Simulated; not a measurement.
# MnB4: from a guess to a relaxed structure, part 2 of 2

The task: take a trial cell of MnB4 to zero force and stress.

DFT PBE, scalar-relativistic, plane waves, PAW. The steps go on from the part before.

## (3) Relaxation on the finer mesh

Input file input.yaml:

```yaml
crystal:
  lattice:
    - [-2.23623961, 2.23623961, 2.23623961]
    - [2.23623961, -2.23623961, 2.23623961]
    - [2.23623961, 2.23623961, -2.23623961]
  atoms:
    - { symbol: Mn, position: [0.0, 0.0, 0.0] }
    - { symbol: B, position: [0.0, 0.0, 0.5] }
    - { symbol: B, position: [0.0, 0.5, 0.0] }
    - { symbol: B, position: [0.5, 0.0, 0.0] }
    - { symbol: B, position: [0.5, 0.5, 0.5] }
basis:
  ecutwfc: 420
kpoints:
  mp_grid: { grid: [12, 12, 12] }
hamiltonian:
  xc: pbe
scf:
  occupations: { method: gaussian, width: 0.1 }
output:
  forces: true
  stress: true
  eigenvalues: true
  write_density: true
  write_potential: true
  elf: true
  volumetric_format: npy
relax:
  adjacent_minimum: "off"
  f_tol: 0.01
  max_steps: 80
  cell: { stress_tol: 0.05 }
```

The run is started by

```console
$ dft run input.yaml --threads 1 --pin off --max-ram 2048MiB --backend cpu --events-out ev --progress --plain --runs-dir out
```

Output:

```text
Warning: RAYON_NUM_THREADS=1 ignored (pool sized by the plan → 1); use --threads N
Engine: dft, aarch64-unknown-linux-gnu
Pseudopotentials: kind: paw
Pseudopotential: Mn, paw, valence charge 15, recommended cutoff 420 eV (normal), Mn.paw
Pseudopotential: B, paw, valence charge 3, recommended cutoff 420 eV (normal), B.paw
Functional definition: PBE
  parameter kappa = 0.804
  parameter beta = 0.06672455060314922
  exchange = pbe_x(kappa = kappa, mu = beta*pi^2/3)
  correlation = pbe_c(beta = beta)
Crystal: 5 atoms, lattice volume = 44.732 Å³
Basis set: ecut = 420 eV, 887 PW (Γ), exchange–correlation on 54×54×54 points (8 copies of the dense FFT grid, shifted against one another)
Bands: 19, of which v1, the nominal top of the filled ones, is band 14 counted from 1 (13 counted from 0)
Symmetry: 48 space group operations
Space group: Im-3m (ITA 229), of the structure as read, at distance tolerance 3.5e-5 Å
k-points: 72 of 1728
Non-local potential: Mn, projectors of the file, l = 0: 3, l = 1: 2, l = 2: 3, l = 3: 1
Non-local potential: B, projectors of the file, l = 0: 2, l = 1: 2, l = 2: 1
PAW form: soft (Blöchl's): semilocal exchange-correlation on the pseudo side does not see the compensation charge
PAW one-centre angular grid: Mn, 590 points (default); XC on 64 Gauss nodes
PAW one-centre angular grid: B, 110 points (default); XC on 64 Gauss nodes
Initial density: superposition of atomic densities (neutral atoms: chi_scale 0, normalization atom), corrected by the library's trained network
Initial wavefunctions: pseudopotential atomic-orbital guess
Functional: x = pbe(κ = 0.804, μ = 0.2195149727645171), c = pbe(β = 0.06672455060314922)
SCF iter   1: F=—  HF=-4520.039837 eV  |F-HF|=—  |Δ(HF+E_count)|=         —  Δρ=2.02e-2  dr2=2.43e-1  ethr=1.77e-3  ⟨swp⟩=5.0  Hψ=5837  notcnv=0
preconditioner: auto → Kerker (q_TF=auto, 2.508 Å⁻¹)  [metal: Δε(μ)=0.089 eV  Ē_g=8.080 eV  σ=0.100 eV  W_gap=0.47  n_scr=12 (ndim 8)  ℏωp=24.2 eV  f_vac=0.000  D(μ)=1.08/eV (n_scr^D=12)]
SCF iter   2: F=—  HF=-4520.020812 eV  |F-HF|=—  |Δ(HF+E_count)|=   1.90e-2  Δρ=8.45e-3  dr2=5.09e-2  ethr=9.01e-4  ⟨swp⟩=1.9  Hψ=2127  notcnv=0  defer=6
SCF iter   3: F=—  HF=-4520.014972 eV  |F-HF|=—  |Δ(HF+E_count)|=   5.84e-3  Δρ=1.01e-3  dr2=6.81e-4  ethr=1.88e-4  ⟨swp⟩=1.6  Hψ=1411  notcnv=0  defer=8
SCF iter   4: F=—  HF=-4520.014823 eV  |F-HF|=—  |Δ(HF+E_count)|=   1.48e-4  Δρ=2.21e-4  dr2=1.71e-5  ethr=2.52e-6  ⟨swp⟩=2.5  Hψ=1960  notcnv=0  defer=8
SCF iter   5: F=—  HF=-4520.014831 eV  |F-HF|=—  |Δ(HF+E_count)|=   7.44e-6  Δρ=6.56e-5  dr2=2.24e-6  ethr=6.34e-8  ⟨swp⟩=2.2  Hψ=1989  notcnv=0  defer=8
SCF iter   6: F=-4520.014831 eV  HF=-4520.014831 eV  |F-HF|=1.40e-8  |Δ(HF+E_count)|=   5.04e-7  Δρ=1.61e-5  dr2=8.39e-8  ethr=3.70e-10  ⟨swp⟩=9.5  Hψ=9397  notcnv=0
SCF 1 converged in 6 iterations: F = -4520.014831 eV  dr2 = 8.39e-8
relax step   1: F+E_penalty+E_count = -4520.01483132 eV  Δ(F+E_penalty+E_count) = +0.000e0 eV  max|allowed force component| = 1.538e-29 eV/Å  Δτ_max = 0.0000 Å  P = -3.112 GPa  Ω = 44.732 Å³  (6 SCF iters, dr2 threshold 1.00e-7 eV, accepted)
Crystal: 5 atoms, lattice volume = 44.384 Å³
Initial density: handed on by an earlier stage of this run
Initial wavefunctions: those handed on with the density
iter 1 solved again at ethr=1.61e-6 eV; its pass at ethr=3.10e-3 eV (dr2=4.34e-4 eV) is discarded
SCF iter   1: F=—  HF=-4520.020364 eV  |F-HF|=—  |Δ(HF+E_count)|=         —  Δρ=8.26e-4  dr2=3.84e-4  ethr=1.61e-6  ⟨swp⟩=2.0  Hψ=8001  notcnv=0
preconditioner: auto → Kerker (q_TF=auto, 2.511 Å⁻¹)  [metal: Δε(μ)=0.074 eV  Ē_g=8.136 eV  σ=0.100 eV  W_gap=0.35  n_scr=12 (ndim 8)  ℏωp=24.3 eV  f_vac=0.000  D(μ)=1.23/eV (n_scr^D=12)]
SCF iter   2: F=—  HF=-4520.020285 eV  |F-HF|=—  |Δ(HF+E_count)|=   7.97e-5  Δρ=5.21e-4  dr2=1.80e-4  ethr=1.42e-6  ⟨swp⟩=1.0  Hψ=1368  notcnv=0
SCF iter   3: F=—  HF=-4520.020230 eV  |F-HF|=—  |Δ(HF+E_count)|=   5.50e-5  Δρ=9.10e-5  dr2=4.66e-6  ethr=6.68e-7  ⟨swp⟩=2.6  Hψ=2285  notcnv=0
iter 4 did not close the SCF: its close was put off for the readings that it lacked (scf_convergence_deferred on its scf_iter line)
SCF iter   4: F=-4520.020231 eV  HF=-4520.020230 eV  |F-HF|=2.38e-7  |Δ(HF+E_count)|=   7.44e-7  Δρ=2.95e-5  dr2=2.82e-7  ethr=1.73e-8  ⟨swp⟩=2.9  Hψ=2357  notcnv=0
iter 5 did not close the SCF: its close was put off for the readings that it lacked (scf_convergence_deferred on its scf_iter line)
SCF iter   5: F=-4520.020231 eV  HF=-4520.020231 eV  |F-HF|=1.21e-7  |Δ(HF+E_count)|=   2.63e-7  Δρ=1.94e-5  dr2=1.49e-7  ethr=1.04e-9  ⟨swp⟩=2.1  Hψ=2168  notcnv=0
SCF iter   6: F=-4520.020231 eV  HF=-4520.020231 eV  |F-HF|=4.23e-10  |Δ(HF+E_count)|=   4.91e-9  Δρ=2.24e-6  dr2=2.28e-9  ethr=5.50e-10  ⟨swp⟩=6.2  Hψ=8193  notcnv=0
SCF 2 converged in 6 iterations: F = -4520.020231 eV  dr2 = 2.28e-9
relax step   2: F+E_penalty+E_count = -4520.02023063 eV  Δ(F+E_penalty+E_count) = -5.399e-3 eV  max|allowed force component| = 4.240e-31 eV/Å  Δτ_max = 0.0000 Å  P = -1.404 GPa  Ω = 44.384 Å³  energy of the carried Pulay correction = +4.807e-4 eV  (6 SCF iters, dr2 threshold 5.00e-7 eV, accepted)
Crystal: 5 atoms, lattice volume = 44.102 Å³
iter 1 solved again at ethr=1.09e-6 eV; its pass at ethr=3.10e-3 eV (dr2=2.95e-4 eV) is discarded
SCF iter   1: F=—  HF=-4520.021929 eV  |F-HF|=—  |Δ(HF+E_count)|=         —  Δρ=6.78e-4  dr2=2.60e-4  ethr=1.09e-6  ⟨swp⟩=2.0  Hψ=7972  notcnv=0
preconditioner: auto → Kerker (q_TF=auto, 2.514 Å⁻¹)  [metal: Δε(μ)=0.028 eV  Ē_g=8.179 eV  σ=0.100 eV  W_gap=0.16  n_scr=12 (ndim 8)  ℏωp=24.4 eV  f_vac=0.000  D(μ)=1.21/eV (n_scr^D=12)]
SCF iter   2: F=—  HF=-4520.021876 eV  |F-HF|=—  |Δ(HF+E_count)|=   5.30e-5  Δρ=4.30e-4  dr2=1.22e-4  ethr=9.64e-7  ⟨swp⟩=1.0  Hψ=1368  notcnv=0
SCF iter   3: F=—  HF=-4520.021839 eV  |F-HF|=—  |Δ(HF+E_count)|=   3.66e-5  Δρ=7.46e-5  dr2=3.04e-6  ethr=4.53e-7  ⟨swp⟩=2.6  Hψ=2277  notcnv=0
iter 4 did not close the SCF: its close was put off for the readings that it lacked (scf_convergence_deferred on its scf_iter line)
SCF iter   4: F=-4520.021840 eV  HF=-4520.021840 eV  |F-HF|=1.48e-7  |Δ(HF+E_count)|=   5.76e-7  Δρ=2.37e-5  dr2=1.78e-7  ethr=1.13e-8  ⟨swp⟩=2.9  Hψ=2324  notcnv=0
iter 5 did not close the SCF: its close was put off for the readings that it lacked (scf_convergence_deferred on its scf_iter line)
SCF iter   5: F=-4520.021840 eV  HF=-4520.021840 eV  |F-HF|=7.61e-8  |Δ(HF+E_count)|=   1.66e-7  Δρ=1.52e-5  dr2=9.10e-8  ethr=6.59e-10  ⟨swp⟩=2.1  Hψ=2178  notcnv=0
SCF iter   6: F=-4520.021840 eV  HF=-4520.021840 eV  |F-HF|=3.00e-10  |Δ(HF+E_count)|=   2.38e-9  Δρ=1.85e-6  dr2=1.54e-9  ethr=3.37e-10  ⟨swp⟩=6.1  Hψ=8153  notcnv=0
SCF 3 converged in 6 iterations: F = -4520.021840 eV  dr2 = 1.54e-9
relax step   3: F+E_penalty+E_count = -4520.02183988 eV  Δ(F+E_penalty+E_count) = -1.609e-3 eV  max|allowed force component| = 3.359e-31 eV/Å  Δτ_max = 0.0000 Å  P = +0.029 GPa  Ω = 44.102 Å³  energy of the carried Pulay correction = +8.729e-4 eV  (6 SCF iters, dr2 threshold 5.00e-7 eV, accepted)
Initial wavefunctions: pseudopotential atomic-orbital guess (no wavefunctions were taken with the density)
iter 1 solved again at ethr=4.10e-8 eV; its pass at ethr=3.10e-3 eV (dr2=1.11e-5 eV) is discarded
SCF iter   1: F=—  HF=-4520.020988 eV  |F-HF|=—  |Δ(HF+E_count)|=         —  Δρ=3.58e-5  dr2=8.95e-8  ethr=4.10e-8  ⟨swp⟩=3.6  Hψ=9710  notcnv=0
preconditioner: auto → Kerker (q_TF=auto, 2.514 Å⁻¹)  [metal: Δε(μ)=0.027 eV  Ē_g=8.177 eV  σ=0.100 eV  W_gap=0.15  n_scr=12 (ndim 8)  ℏωp=24.4 eV  f_vac=0.000  D(μ)=1.21/eV (n_scr^D=12)]
SCF iter   2: F=—  HF=-4520.020986 eV  |F-HF|=—  |Δ(HF+E_count)|=   1.70e-6  Δρ=1.91e-5  dr2=2.19e-8  ethr=3.31e-10  ⟨swp⟩=2.1  Hψ=2034  notcnv=0
SCF iter   3: F=—  HF=-4520.020986 eV  |F-HF|=—  |Δ(HF+E_count)|=   1.03e-7  Δρ=1.62e-6  dr2=3.97e-10  ethr=8.12e-11  ⟨swp⟩=2.0  Hψ=2051  notcnv=0
SCF iter   4: F=—  HF=-4520.020986 eV  |F-HF|=—  |Δ(HF+E_count)|=  4.97e-10  Δρ=7.21e-7  dr2=2.11e-10  ethr=1.47e-12  ⟨swp⟩=2.0  Hψ=2334  notcnv=0
iter 5 did not close the SCF: its close was put off for the readings that it lacked (scf_convergence_deferred on its scf_iter line)
SCF iter   5: F=-4520.020986 eV  HF=-4520.020986 eV  |F-HF|=7.28e-12  |Δ(HF+E_count)|=  4.55e-12  Δρ=1.94e-7  dr2=1.50e-11  ethr=1.00e-12  ⟨swp⟩=1.0  Hψ=1368  notcnv=0
SCF iter   6: F=-4520.020986 eV  HF=-4520.020986 eV  |F-HF|=9.09e-13  |Δ(HF+E_count)|=  1.82e-12  Δρ=4.08e-8  dr2=7.17e-13  ethr=1.00e-12  ⟨swp⟩=4.0  Hψ=5499  notcnv=0
SCF 4 converged in 6 iterations: F = -4520.020986 eV  dr2 = 7.17e-13
relax step   4: F+E_penalty+E_count = -4520.02098608 eV  Δ(F+E_penalty+E_count) = +8.538e-4 eV  max|allowed force component| = 9.072e-31 eV/Å  Δτ_max = 0.0000 Å  P = +0.007 GPa  Ω = 44.102 Å³  stress off target by 6.67e-3 GPa  SCF on the basis re-selected at this cell (its energy is not comparable with the rows above)  (6 SCF iters)
basis re-selected at this cell: Δ(F+E_penalty+E_count) = +8.538e-4 eV, ΔP = -0.022 GPa vs the last step (what re-selecting the basis moved, of the pressure what is left beyond the Pulay correction that the steps carried, after the strain that the cell walked since its last selection, with what the two solves' SCF thresholds leave and, on support functions, any second-order correction that the steps lacked; it is no measure of the basis error at this ecutwfc). This SCF's stress stands 6.67e-3 GPa from its target on what of the cell is left free (relax.cell.stress_tol is 5.00e-2 GPa) and its largest allowed force component is 9.07e-31 eV/Å (relax.f_tol is 1.00e-2 eV/Å): within both
SCF converged after 6 iterations
Free energy (F): -4520.020986 eV
Harris-Foulkes:  -4520.020986 eV  (|F-HF|=9.09e-13)
Internal energy: -4520.014940 eV  (E = F + TS)
E sigma→0 (E₀):  -4520.017963 eV
Entropy (-TS):   -0.006046 eV (-1.209 meV/atom)
Fermi energy:    11.343064 eV
--- Per-component energies (eV) ---
  E_band       = -245.676306
  E_kinetic    = 490.656141
  E_local      = -2685.318976  (includes V_loc(G=0)·N_el)
  E_nonlocal   = 279.433360
  E_hartree    = 1132.421379
  E_xc         = -242.239756
  E_vxc        = -298.457636  (∫ρ·V_xc dr)
  E_paw        = -1606.672314  (= ΣΔE_a)
  E_vpaw       = -296.831919  (= ΣTr[D̂ρ^β])
  E_aug_tail   = -0.000018  (compensation charges beyond the density's cutoff)
  E_ewald      = -1888.294757
  E_smearing   = -0.006046  (= −TS)
  E_closure    = 0.000000  (closes the sum)
  Σ components = -4520.020986   (vs F -4520.020986, Δ=0.00e0)
--- Forces (eV/Å), atoms counted from 1 ---
  atom   1  Mn     0.00000000    -0.00000000     0.00000000
  atom   2  B      0.00000000    -0.00000000     0.00000000
  atom   3  B      0.00000000    -0.00000000     0.00000000
  atom   4  B      0.00000000    -0.00000000    -0.00000000
  atom   5  B      0.00000000    -0.00000000    -0.00000000
  max |Σ_I F_I| component: 5.00e-30 eV/Å
--- Stress (GPa, compression-positive) ---
        0.006668       0.000000       0.000000
       -0.000000       0.006668       0.000000
        0.000000       0.000000       0.006668
  P = ⅓ Tr σ = 0.0067 GPa (0.067 kbar)
--- Band table (eV; the first three rows and the last of 72) ---
  k-point 0: bands = ["-68.4272", "-37.2672", "-37.2672", "-37.2672", "-1.9065", "6.2460", "6.2460", "6.2460", "8.6265", "8.6265", "8.6265", "9.0415", "9.0415", "9.0415", "9.4014", "9.4014", "15.6452", "15.6452", "15.6452"]
  k-point 1: bands = ["-68.4272", "-37.2672", "-37.2671", "-37.2671", "-1.8144", "6.0273", "6.0575", "6.2597", "8.3481", "8.5622", "8.5829", "8.6090", "8.7836", "9.3440", "9.7198", "10.0487", "15.6417", "15.7338", "15.7452"]
  k-point 2: bands = ["-68.4273", "-37.2671", "-37.2667", "-37.2666", "-1.5397", "5.3902", "5.6604", "6.3039", "7.6999", "8.2805", "8.3803", "8.4392", "8.5912", "10.0719", "10.2146", "10.8665", "15.6300", "15.8352", "16.0093"]
  k-point 71: bands = ["-68.4277", "-37.2634", "-37.2634", "-37.2634", "3.9427", "3.9427", "4.1978", "4.1978", "4.1978", "4.5740", "6.8349", "6.8349", "6.8349", "12.2381", "12.2381", "15.6348", "15.6348", "15.6348", "17.1049"]
--- Relaxed structure (3 steps of the walk, 3 accepted, 1 SCFs on fresh bases) ---
  F+E_penalty+E_count = -4520.02098608 eV   max|allowed force component| = 9.072e-31 eV/Å   (the final SCF, on the basis selected at the relaxed cell)
  cell:  # Å, volume = 44.1015 Å³
    - [-2.2256894064991046, 2.2256894064991046, 2.2256894064991046]
    - [2.2256894064991046, -2.2256894064991046, 2.2256894064991046]
    - [2.2256894064991046, 2.2256894064991046, -2.2256894064991046]
  atoms:
    - { symbol: Mn, position: [-1.794241561980268e-37, -6.63869377931942e-36, -1.1841994309059644e-35] }
    - { symbol: B, position: [0.0, 0.0, 0.5] }
    - { symbol: B, position: [0.0, 0.5, 0.0] }
    - { symbol: B, position: [0.5, 0.0, 0.0] }
    - { symbol: B, position: [0.5, 0.5, 0.5] }
```

Wall time 16 s (1 thread of Arm Neoverse V1, shared host); peak memory 0.34 GiB.

Step by step:

| step | E - E(step 1) (eV/cell) | largest force component (eV/Å) | pressure (GPa) | volume (Å³) |
| --- | --- | --- | --- | --- |
| 1 | 0.0000 | 0.0000 | -3.11 | 44.73 |
| 2 | -0.0054 | 0.0000 | -1.40 | 44.38 |
| 3 | -0.0070 | 0.0000 | 0.03 | 44.10 |
| 4 | -0.0062 | 0.0000 | 0.01 | 44.10 |

Step 1 is the start. Step 4 repeats the geometry before it on a plane-wave basis chosen anew for that cell, so its energy need not be comparable with the rows above.

Lengths and angles in the start's conventional setting:

|  | before | after | change |
| --- | --- | --- | --- |
| a (Å) | 4.472 | 4.451 | -0.5 % |
| b (Å) | 4.472 | 4.451 | -0.5 % |
| c (Å) | 4.472 | 4.451 | -0.5 % |
| volume (Å³/atom) | 8.95 | 8.82 | -1.4 % |
| shortest distance (Å) | 1.937 | 1.928 | -0.5 % |
| space group (0.01 Å) | Im-3m | Im-3m | same |

The run keeps the 48 symmetry operations of the start, so it could not have lowered the symmetry.

The maps below are laid out on this run's own conventional cell (a, b, c = 4.451, 4.451, 4.451 Å).

Density in a lattice plane of the grid's cell (edges 4.45 and 4.45 Å, at 0.250 of the third edge), which holds B.

Ten even steps from ' ' (0.12 e/Å³) to '@' (0.73 e/Å³):
```
======++****++==--::..      ..::--==++****++====
====++**%%%%##**==--::......::--==**##%%%%**++==
++++**%%@@@@%%##**==--::::::--==**##%%@@@@%%**++
++**##@@@@##++++****++==--==++****++++##@@@@##**
++++##%%##==..==##%%##++++++##%%##==..==##%%##++
--==++****++++##@@@@##**++**##@@@@##++++****++==
::::--==**##%%@@@@%%**++++++**%%@@@@%%##**==--::
....::--==**##%%%%**++======++**%%%%##**==--::..
    ..::--==++****++==========++****++==--::..  
      ..::==++++++====------====++++++==::..    
    ..::--==++****++==========++****++==--::..  
....::--==**##%%%%**++======++**%%%%##**==--::..
::::--==**##%%@@@@%%**++++++**%%@@@@%%##**==--::
--==++****++++##@@@@##**++**##@@@@##++++****++==
++++##%%##==..==##%%##++++++##%%##==..==##%%##++
++**##@@@@##++++****++==--==++****++++##@@@@##**
++++**%%@@@@%%##**==--::::::--==**##%%@@@@%%**++
====++**%%%%##**==--::......::--==**##%%%%**++==
======++****++==--::..      ..::--==++****++====
----====++++++==::..          ..::==++++++====--
```
Columns run along the first of these edges and rows up along the second, over one cell in 24 and 20 even steps from the bottom left corner. Atoms in the plane (fractional): B at (0.25, 0.75), B at (0.75, 0.75), B at (0.75, 0.25), B at (0.25, 0.25).

ELF in the same plane.

Ten even steps from ' ' (0.00) to '@' (0.78):
```
----++##%%@@@@@@##++--::..::--++##@@@@@@%%##++--
==++##%%@@@@%%####**++==--==++**####%%@@@@%%##++
####@@@@%%**==--==**##******##**==--==**%%@@@@##
@@@@@@@@++::    ::**%%%%%%%%%%**::    ::++@@@@@@
@@@@@@##::      ::##@@@@@@@@@@##::      ::##@@@@
%%%%%%**::    ::++@@@@@@@@@@@@@@++::    ::**%%%%
****##**==--==**%%@@@@######@@@@%%**==--==**##**
--==++**####%%@@@@%%##++==++##%%@@@@%%####**++==
..::--++##@@@@@@%%##++------++##%%@@@@@@##++--::
....::++##@@@@@@%%**==::::::==**%%@@@@@@##++::..
..::--++##@@@@@@%%##++------++##%%@@@@@@##++--::
--==++**####%%@@@@%%##++==++##%%@@@@%%####**++==
****##**==--==**%%@@@@######@@@@%%**==--==**##**
%%%%%%**::    ..++@@@@@@@@@@@@@@++::    ::**%%%%
@@@@@@##::      ::##@@@@@@@@@@##::      ::##@@@@
@@@@@@@@++..    ::**%%%%%%%%%%**::    ::++@@@@@@
####@@@@%%**==--==**##******##**==--==**%%@@@@##
==++##%%@@@@%%####**++==--==++**####%%@@@@%%##++
----++##%%@@@@@@##++--::..::--++##@@@@@@%%##++--
::::==**%%@@@@@@##++::......::++##@@@@@@%%**==::
```
Columns run along the first of these edges and rows up along the second, over one cell in 24 and 20 even steps from the bottom left corner. Atoms in the plane (fractional): B at (0.25, 0.75), B at (0.75, 0.75), B at (0.75, 0.25), B at (0.25, 0.25).

Both are smooth fields of the valence electrons: close to the nuclei they are not physical.

Maxima of ELF outside the ion cores: 0.79 on the B–B line, 0.8 Å from B.

## (4) What came out

What follows sums up all 2 parts. Changes of volume or cell count from the first structure of part 1.

| quantity | value |
| --- | --- |
| symmetry at the end (tolerance 0.05 Å) | space group Im-3m (No. 229) |
| conventional cell | a = 4.451 Å, b = 4.451 Å, c = 4.451 Å, α = 90.00°, β = 90.00°, γ = 90.00° |
| volume | 8.82 Å³/atom |
| energy over the elements | +0.50 eV/atom |
| gap on the mesh | none (metal) |

**Reading.** The space group Im-3m (No. 229) is kept, and the volume per atom shrinks by 1.4 % from the first guess. The formation energy is positive, so the separate elements lie lower. No finished test with a distortion of lower symmetry is shown, so the end may be a saddle point. A spin-polarised run here lost its starting moments, which speaks against magnetism, though one start doesn't rule it out. Other magnetic orders were not searched.
